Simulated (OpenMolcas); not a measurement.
# Tc⁵⁺ among point charges: CASSCF and CASPT2 levels and susceptibility

How does a field of 6 point charges split the states of Tc⁵⁺, and what χT follows?

Program: OpenMolcas 26.06. Level of theory: state-averaged CASSCF and CASPT2, spin-orbit coupling by RASSI with atomic mean-field integrals. These are calculated values, not measurements, unless marked.

**1. What is computed**

* Species: Tc⁵⁺ (technetium, Z = 43, 38 electrons)
* Basis: ANO-RCC-VDZP [6s5p3d1f], 43 functions
* Scalar Hamiltonian: DKH2, point nucleus
* Inactive shells: 1s 2s 2p 3s 3p 3d 4s 4p
* Active space: 2 electrons in 5 orbitals (4d)
* Some configurations of this space: 4d2
* Orbitals: optimised for each spin and parity, averaged over all roots

Outer shells as boxes (Hund's rule):

4d2
```
4d [↑ ][↑ ][  ][  ][  ]
```

The ion sits among 6 point charges of -1.7 e arranged as a tetragonal octahedron (D4h), 2.21 Å from the ion, with the axial distance 2.365 Å.

The work runs as a chain of OpenMolcas steps in one folder; each step below is one input file. Labels, J, g values, rates, χT and fits are worked out afterwards by a script from the matrices that RASSI stores. The input lists half of the charges; inversion (Group=XYZ) makes the rest.

**2. One- and two-electron integrals**

a.inp reads:

```
&GATEWAY
Coord
1

Tc 0.0 0.0 0.0
Basis=ANO-RCC-VDZP
Group=XYZ
NoMove
AngMom=0.0 0.0 0.0
AMFI
XField
3 Angstrom 0
2.210000 0.000000 0.000000 -1.700000
0.000000 2.210000 0.000000 -1.700000
0.000000 0.000000 2.364700 -1.700000
&SEWARD
```

The program printed:

```text
Basis set label: TC.ANO-RCC...6S5P3D1F.

      Electronic valence basis set:
      ------------------
      Associated Effective Charge  43.000000 au
      Associated Actual Charge     43.000000 au
      Nuclear Model: Point charge

      Shell  nPrim  nBasis  Cartesian Spherical Contaminant
         s      21       6        X
         p      18       5        X
         d      13       3                 X
         f       6       1                 X
                  Relativistic Douglas-Kroll-Hess integrals:
                    - DKH order of Hamiltonian: 2
                    - DKH order of Properties : 0
                  Atomic mean-field integrals
```

**3. Reference wave functions, triplets of even parity, 10 roots**

a.inp reads:

```
&RASSCF
FileOrb=start.orb
Symmetry=1
Spin=3
nActEl=2 0 0
Inactive=9 9
Ras2=5 0
CIRoot=10 10 1
SDav=10
CIMx=300
Iter=120 100
PrWF=0.3
OrbListing=Nothing
MaxOrb=0
>>> COPY $Project.JobIph JOB001
```

start.orb holds the contracted functions of the basis, ordered by shell, or the orbitals of the step before.

The program printed, cut to the lines that bear on the results:

```text
[...]
      Number of active orbitals                  5
[...]
      Spin quantum number                      1.0
[...]
      Active orbitals                            5   0
[...]
      Number of CSFs                            10
      Number of root(s) required                10
[...]
      Convergence after  7 iterations
[...]
      Natural orbitals and occupation numbers for root  1
      sym 1:   0.097511   0.902489   0.000000   0.902489   0.097511
      Natural orbitals and occupation numbers for root  2
      sym 1:   0.901213   0.901213   0.098787   0.098787  -0.000000
      Natural orbitals and occupation numbers for root  3
      sym 1:   0.901213   0.098787   0.098787   0.901213  -0.000000
::    RASSCF root number  1 Total energy:  -4289.03806764
::    RASSCF root number  2 Total energy:  -4289.03481095
::    RASSCF root number  3 Total energy:  -4289.03481095
[...]
::    RASSCF root number  7 Total energy:  -4289.00432349
::    RASSCF root number  8 Total energy:  -4288.96346294
::    RASSCF root number  9 Total energy:  -4288.96346294
::    RASSCF root number 10 Total energy:  -4288.95152628
```

**4. Reference wave functions, singlets of even parity, 15 roots**

a.inp reads:

```
&RASSCF
FileOrb=start.orb
Symmetry=1
Spin=1
nActEl=2 0 0
Inactive=9 9
Ras2=5 0
CIRoot=15 15 1
SDav=15
CIMx=300
Iter=120 100
PrWF=0.3
OrbListing=Nothing
MaxOrb=0
>>> COPY $Project.JobIph JOB002
```

The program printed, cut to the lines that bear on the results:

```text
[...]
      Number of active orbitals                  5
[...]
      Spin quantum number                      0.0
[...]
      Active orbitals                            5   0
[...]
      Number of CSFs                            15
      Number of root(s) required                15
[...]
      Convergence after  6 iterations
[...]
      Natural orbitals and occupation numbers for root  1
      sym 1:   0.730632   0.269368  -0.000000   0.269368   0.730632
      Natural orbitals and occupation numbers for root  2
      sym 1:   0.879237  -0.000000   0.120763   0.879237   0.120763
      Natural orbitals and occupation numbers for root  3
      sym 1:   0.673260   0.326740   0.000000   0.673260   0.326740
::    RASSCF root number  1 Total energy:  -4288.97830518
::    RASSCF root number  2 Total energy:  -4288.97482025
::    RASSCF root number  3 Total energy:  -4288.97328483
[...]
::    RASSCF root number 12 Total energy:  -4288.92930452
::    RASSCF root number 13 Total energy:  -4288.92502335
::    RASSCF root number 14 Total energy:  -4288.92171733
::    RASSCF root number 15 Total energy:  -4288.80573423
```

**5. State interaction with spin-orbit coupling**

a.inp reads:

```
&RASSI
NrOfJobIphs=2 10 15
1 2 3 4 5 6 7 8 9 10
1 2 3 4 5 6 7 8 9 10 11 12 13 14 15
IphNames
JOB001
JOB002
EJob
SpinOrbit
DIPRint=1.0
SOCoupling=1000.0
Subsets=2
Property=9
'ANGMOM' 1 'ANGMOM' 2 'ANGMOM' 3 'MLTPL  1' 1 'MLTPL  1' 2 'MLTPL  1' 3
'AMFI' 1 'AMFI' 2 'AMFI' 3
SOProperty=3
'ANGMOM' 1 'ANGMOM' 2 'ANGMOM' 3
```

The program printed, cut to the lines that bear on the results:

```text
SPIN-FREE ENERGIES:
  (Shifted by EMIN (a.u.) =      -4289.0380676405)
 SF State       Relative EMIN(au)   Rel lowest level(eV)    D:o, cm**(-1)      L_eff
     1             0.0000000000        0.0000000000              0.0000         3.0
     2             0.0032566873        0.0886189772            714.7603         3.0
     3             0.0032566873        0.0886189772            714.7603         3.0
     4             0.0150307462        0.4090074410           3298.8675         3.0
     5             0.0174741606        0.4754961329           3835.1350         3.0
     6             0.0174741606        0.4754961329           3835.1350         3.0
     7             0.0337441527        0.9182251721           7405.9855         3.0
    11             0.0597624571        1.6262193044          13116.3433         2.2
    12             0.0632473909        1.7210491831          13881.1978         2.6
    13             0.0647828122        1.7628301243          14218.1838         2.2
[...]
Eigenvalues of complex Hamiltonian:
   -----------------------------------
  (Shifted by EMIN (a.u.) =      -4289.0380676405)
 SO State       Relative EMIN(au)   Rel lowest level(eV)    D:o, cm**(-1)     J-value
     1            -0.0073487258        0.0000000000              0.0000         2.1
     2            -0.0050835139        0.0616395574            497.1566         2.2
     3            -0.0050835139        0.0616395574            497.1566         2.2
     4            -0.0042873269        0.0833049093            671.8994         1.3
     5            -0.0015992231        0.1564519405           1261.8700         1.8
     6             0.0039742075        0.3081127137           2485.0966         2.8
     7             0.0041418230        0.3126737624           2521.8840         2.7
     8             0.0041418230        0.3126737624           2521.8840         2.7
     9             0.0094859796        0.4580956733           3694.7908         3.4
    10             0.0129637554        0.5527307724           4458.0743         2.2
    11             0.0138958754        0.5780950506           4662.6510         2.3
[...]
```

Time for these steps: 4.1 s (1 thread, shared host).

States without spin-orbit coupling:

| state | degeneracy | E (cm-1) | free-ion L (%) |
| --- | --- | --- | --- |
| 3A2 | 1 | 0 | F (98) |
| 3E | 2 | 715 | F (100) |
| 3B2 | 1 | 3299 | F (100) |
| 3E | 2 | 3835 | F (99) |
| 3B1 | 1 | 7406 | F (100) |
| 1B2 | 1 | 13116 | D (91) |
| 1B1 | 1 | 13881 | D (77) |
| 1E | 2 | 14218 | D (93) |
| 1A1 | 1 | 15382 | D (82) |
| 3E | 2 | 16374 | P (99) |
| 3A2 | 1 | 18994 | P (98) |
| 1B2 | 1 | 20434 | G (91) |
| 1E | 2 | 20475 | G (98) |
| 1A1 | 1 | 21399 | G (92) |
| 1E | 2 | 22340 | G (95) |
| 1B1 | 1 | 23871 | G (77) |
| 1A2 | 1 | 24810 | G (100) |
| 1A1 | 1 | 25536 | G (88) |
| 1A1 | 1 | 50991 | S (98) |

With spin-orbit coupling:

```csv
E (cm-1),Degeneracy,Label,2S+1,g
0.0,1,A1,3,
497.2,2,E,3,0.00 0.00 2.41
671.9,1,B1,3,
1262,1,B2,3,
2485,1,A2,3,
2522,2,E,3,0.00 0.00 0.72
3695,1,A1,3,
4458,1,B2,3,
4663,2,E,3,0.00 0.00 2.79
4697,1,B1,3,
5704,2,E,3,0.00 0.00 1.21
5931,1,B1,3,
6355,1,A2,3,
6513,1,A1,3,
9513,2,E,3,0.00 0.00 5.59
9526,1,B2,3,
14524,1,B2,1,
14978,1,B1,1,
15422,2,E,1,0.00 0.00 1.60
16189,1,A1,1,
17419,1,A1,3,
17431,1,A2,3,
18181,2,E,3,0.00 0.00 2.07
18978,1,B2,3,
```

Principal g values are given for doublets only; a zero marks a field direction without first-order Zeeman splitting.

Powder χT (cm³ K/mol): 0.00 at 2 K, 0.00 at 5 K, 0.00 at 10 K, 0.01 at 20 K, 0.02 at 50 K, 0.04 at 100 K, 0.06 at 150 K, 0.08 at 200 K, 0.11 at 250 K, 0.15 at 300 K.

Orbitals of the lowest block (energies include the constant potential of the surroundings):

| shell | space | energy (hartree) | mean occupation | ⟨r²⟩ (bohr²) |
| --- | --- | --- | --- | --- |
| 1s | inactive | -777.4322 | 2.000 | 0.00155 |
| 2s | inactive | -113.8849 | 2.000 | 0.0262 |
| 2p | inactive | -101.7523 | 6.000 | 0.0207 |
| 3s | inactive | -21.1221 | 2.000 | 0.195 |
| 3p | inactive | -17.0210 | 6.000 | 0.199 |
| 3d | inactive | -10.3610 | 10.000 | 0.189 |
| 4s | inactive | -3.2185 | 2.000 | 1.25 |
| 4p | inactive | -1.9337 | 6.000 | 1.45 |
| 4d | RAS2 |  | 2.000 | 2.32 |

**6. CASPT2: IPEA 0.25, imaginary shift 0.1 (closed shells correlated: 4s 4p)**

a.inp reads:

```
>>> COPY JOB001 $Project.JobIph
&CASPT2
Multistate=10 1 2 3 4 5 6 7 8 9 10
NoMult
Frozen=8 6
IPEA=0.25
Imaginary=0.1
MaxIter=60
WThr=0.0 0.3 0.05
PrWF=0.5
NoMix
>>> COPY JOB002 $Project.JobIph
&CASPT2
Multistate=15 1 2 3 4 5 6 7 8 9 10 11 12 13 14 15
NoMult
Frozen=8 6
IPEA=0.25
Imaginary=0.1
MaxIter=60
WThr=0.0 0.3 0.05
PrWF=0.5
NoMix
```

The program printed:

```text
Orbital specifications:
      -----------------------

      Symmetry species                           1   2
                                                ag  au
      Frozen orbitals                            8   6
      Inactive orbitals                          1   3
      Active orbitals                            5   0
      Secondary orbitals                         7  13
      Deleted orbitals                           0   0
      Number of basis functions                 21  22
Type of calculation                        SS-CASPT2
      Fock operator                              state-specific
      IPEA shift                                 0.25
      Real shift                                 0.00
      Imaginary shift                            0.10
      The input orbitals will be transformed to quasi-canonical
Reference energy:       -4289.0380676405
      E2 (Non-variational):      -0.1683658183
      Shift correction:          -0.0000744748
      E2 (Variational):          -0.1684402931
      Total energy:           -4289.2065079337
      Residual norm:              0.0000001356
      Reference weight:           0.96665
      Contributions to the CASPT2 correlation energy
      Active & Virtual Only:         -0.0031244811
      One Inactive Excited:          -0.0627421095
      Two Inactive Excited:          -0.1024992278
Reference energy:       -4289.0348109532
      E2 (Non-variational):      -0.1684538966
      Shift correction:          -0.0000749008
      E2 (Variational):          -0.1685287974
      Total energy:           -4289.2033397506
      Residual norm:              0.0000001364
      Reference weight:           0.96656
      Contributions to the CASPT2 correlation energy
      Active & Virtual Only:         -0.0031186407
      One Inactive Excited:          -0.0629226712
      Two Inactive Excited:          -0.1024125847
::    CASPT2 Root  1     Total energy:  -4289.20650793
::    CASPT2 Root  2     Total energy:  -4289.20333975
::    CASPT2 Root  3     Total energy:  -4289.20333975
::    CASPT2 Root  4     Total energy:  -4289.19027119
::    CASPT2 Root  5     Total energy:  -4289.18841808
::    CASPT2 Root  6     Total energy:  -4289.18841808
::    CASPT2 Root  7     Total energy:  -4289.17153424
::    CASPT2 Root  8     Total energy:  -4289.14267228
::    CASPT2 Root  9     Total energy:  -4289.14267227
::    CASPT2 Root 10     Total energy:  -4289.12911428
Orbital specifications:
      -----------------------

      Symmetry species                           1   2
                                                ag  au
      Frozen orbitals                            8   6
      Inactive orbitals                          1   3
      Active orbitals                            5   0
      Secondary orbitals                         7  13
      Deleted orbitals                           0   0
      Number of basis functions                 21  22
Type of calculation                        SS-CASPT2
      Fock operator                              state-specific
      IPEA shift                                 0.25
      Real shift                                 0.00
      Imaginary shift                            0.10
      The input orbitals will be transformed to quasi-canonical
Reference energy:       -4288.9783051834
      E2 (Non-variational):      -0.1780968165
      Shift correction:          -0.0000929384
      E2 (Variational):          -0.1781897549
      Total energy:           -4289.1564949383
      Residual norm:              0.0000002603
      Reference weight:           0.96319
      Contributions to the CASPT2 correlation energy
      Active & Virtual Only:         -0.0083286591
      One Inactive Excited:          -0.0622035486
      Two Inactive Excited:          -0.1075646088
Reference energy:       -4288.9748202496
      E2 (Non-variational):      -0.1766543291
      Shift correction:          -0.0000859819
      E2 (Variational):          -0.1767403110
      Total energy:           -4289.1515605606
      Residual norm:              0.0000002138
      Reference weight:           0.96401
      Contributions to the CASPT2 correlation energy
      Active & Virtual Only:         -0.0073970217
      One Inactive Excited:          -0.0627816383
      Two Inactive Excited:          -0.1064756691
::    CASPT2 Root  1     Total energy:  -4289.15649494
::    CASPT2 Root  2     Total energy:  -4289.15156056
::    CASPT2 Root  3     Total energy:  -4289.15238218
::    CASPT2 Root  4     Total energy:  -4289.15238217
::    CASPT2 Root  5     Total energy:  -4289.14602149
::    CASPT2 Root  6     Total energy:  -4289.12173050
::    CASPT2 Root  7     Total energy:  -4289.12081319
::    CASPT2 Root  8     Total energy:  -4289.12081319
::    CASPT2 Root  9     Total energy:  -4289.11579938
::    CASPT2 Root 10     Total energy:  -4289.11239337
::    CASPT2 Root 11     Total energy:  -4289.11239332
::    CASPT2 Root 12     Total energy:  -4289.10511048
::    CASPT2 Root 13     Total energy:  -4289.09951831
::    CASPT2 Root 14     Total energy:  -4289.09714608
::    CASPT2 Root 15     Total energy:  -4289.00148573
```

This run: 1.3 s of run time, 1 thread, shared host.

SS-CASPT2: lowest energy less the reference's lowest, -0.1684 hartree; reference weights 0.958 to 0.967.

Spin-free states, with their symmetry labels:

| state | degeneracy | E (cm-1) | free-ion L (%) |
| --- | --- | --- | --- |
| 3A2 | 1 | 0 | F (98) |
| 3E | 2 | 695 | F (100) |
| 3B2 | 1 | 3564 | F (100) |
| 3E | 2 | 3970 | F (99) |
| 3B1 | 1 | 7676 | F (100) |
| 1B2 | 1 | 10977 | D (91) |
| 1E | 2 | 11879 | D (93) |
| 1B1 | 1 | 12060 | D (77) |
| 1A1 | 1 | 13275 | D (82) |
| 3E | 2 | 14010 | P (99) |
| 3A2 | 1 | 16986 | P (98) |
| 1B2 | 1 | 18606 | G (91) |
| 1E | 2 | 18808 | G (98) |
| 1A1 | 1 | 19908 | G (92) |
| 1E | 2 | 20656 | G (95) |
| 1B1 | 1 | 22254 | G (77) |
| 1A2 | 1 | 23482 | G (100) |
| 1A1 | 1 | 24002 | G (88) |
| 1A1 | 1 | 44997 | S (98) |

With spin-orbit coupling:

```json
{"E (cm-1)": "0", "Degeneracy": "1", "Label": "A1", "2S+1": "3", "g": ""}
{"E (cm-1)": "500", "Degeneracy": "2", "Label": "E", "2S+1": "3", "g": "0.00 0.00 2.40"}
{"E (cm-1)": "680", "Degeneracy": "1", "Label": "B1", "2S+1": "3", "g": ""}
{"E (cm-1)": "1260", "Degeneracy": "1", "Label": "B2", "2S+1": "3", "g": ""}
{"E (cm-1)": "2490", "Degeneracy": "1", "Label": "A2", "2S+1": "3", "g": ""}
{"E (cm-1)": "2560", "Degeneracy": "2", "Label": "E", "2S+1": "3", "g": "0.00 0.00 0.69"}
{"E (cm-1)": "3690", "Degeneracy": "1", "Label": "A1", "2S+1": "3", "g": ""}
{"E (cm-1)": "4550", "Degeneracy": "1", "Label": "B2", "2S+1": "3", "g": ""}
{"E (cm-1)": "4840", "Degeneracy": "2", "Label": "E", "2S+1": "3", "g": "0.00 0.00 2.69"}
{"E (cm-1)": "4890", "Degeneracy": "1", "Label": "B1", "2S+1": "3", "g": ""}
{"E (cm-1)": "5880", "Degeneracy": "2", "Label": "E", "2S+1": "3", "g": "0.00 0.00 1.30"}
{"E (cm-1)": "6120", "Degeneracy": "1", "Label": "B1", "2S+1": "3", "g": ""}
{"E (cm-1)": "6490", "Degeneracy": "1", "Label": "A2", "2S+1": "3", "g": ""}
{"E (cm-1)": "6640", "Degeneracy": "1", "Label": "A1", "2S+1": "3", "g": ""}
{"E (cm-1)": "9770", "Degeneracy": "2", "Label": "E", "2S+1": "3", "g": "0.00 0.00 5.59"}
{"E (cm-1)": "9780", "Degeneracy": "1", "Label": "B2", "2S+1": "3", "g": ""}
{"E (cm-1)": "12440", "Degeneracy": "1", "Label": "B2", "2S+1": "1", "g": ""}
{"E (cm-1)": "13100", "Degeneracy": "1", "Label": "B1", "2S+1": "1", "g": ""}
{"E (cm-1)": "13160", "Degeneracy": "2", "Label": "E", "2S+1": "1", "g": "0.00 0.00 1.57"}
{"E (cm-1)": "14000", "Degeneracy": "1", "Label": "A1", "2S+1": "1", "g": ""}
{"E (cm-1)": "15080", "Degeneracy": "1", "Label": "A2", "2S+1": "3", "g": ""}
{"E (cm-1)": "15210", "Degeneracy": "1", "Label": "A1", "2S+1": "3", "g": ""}
{"E (cm-1)": "15880", "Degeneracy": "2", "Label": "E", "2S+1": "3", "g": "0.00 0.00 2.02"}
{"E (cm-1)": "16670", "Degeneracy": "1", "Label": "B2", "2S+1": "3", "g": ""}
```

Powder χT (cm³ K/mol): 0.00 at 2 K, 0.00 at 5 K, 0.00 at 10 K, 0.01 at 20 K, 0.02 at 50 K, 0.04 at 100 K, 0.06 at 150 K, 0.08 at 200 K, 0.11 at 250 K, 0.14 at 300 K.

**7. The methods side by side**

A. CASSCF
B. SS-CASPT2, IPEA 0.25, imaginary shift 0.1 (closed shells correlated: 4s 4p)

| method | ground state | first state of that spin (cm-1) | first gap with spin-orbit (cm-1) | χT at 300 K |
| --- | --- | --- | --- | --- |
| A | 3A2 | 3E 714.8 | 497.2 | 0.15 |
| B | 3A2 | 3E 695.3 | 497.1 | 0.14 |

**8. What came out**

| quantity | value |
| --- | --- |
| method | SS-CASPT2, IPEA 0.25, imaginary shift 0.1 (closed shells correlated: 4s 4p) |
| spin-free ground state | 3A2, 1-fold in its orbital part |
| first state of the same spin within the active space | 3E at 695 cm⁻¹ |
| lowest level | 1-fold A1 |
| next level | 497.1 cm⁻¹ |
| χT at 300 K | 0.14 cm³ K/mol |
| effective moment at 300 K | 1.07 μB |

Cost by method:

| method | time of its own steps | time with the reference |
| --- | --- | --- |
| A. CASSCF | 4.1 s | 4.1 s |
| B. SS-CASPT2, IPEA 0.25, imaginary shift 0.1, +4s 4p | 1.3 s | 5.4 s |

Times are of one thread on a shared host.

**Reading.** The spin-free ground state (3A2) comes to 98 % from free-ion F terms and keeps the highest spin of the shell. χT at 300 K is 0.14, against 1.00 cm³ K/mol for the spin alone, so spin-orbit coupling lowers it. The field of point charges can differ much from that of real complexes. Point charges carry no covalency, so the field is a model and not that of real ligands.

Run times: of two timed runs behind this, the shorter needed 1.3 s of wall time and the longer 4.1 s, on one thread (processor not recorded).
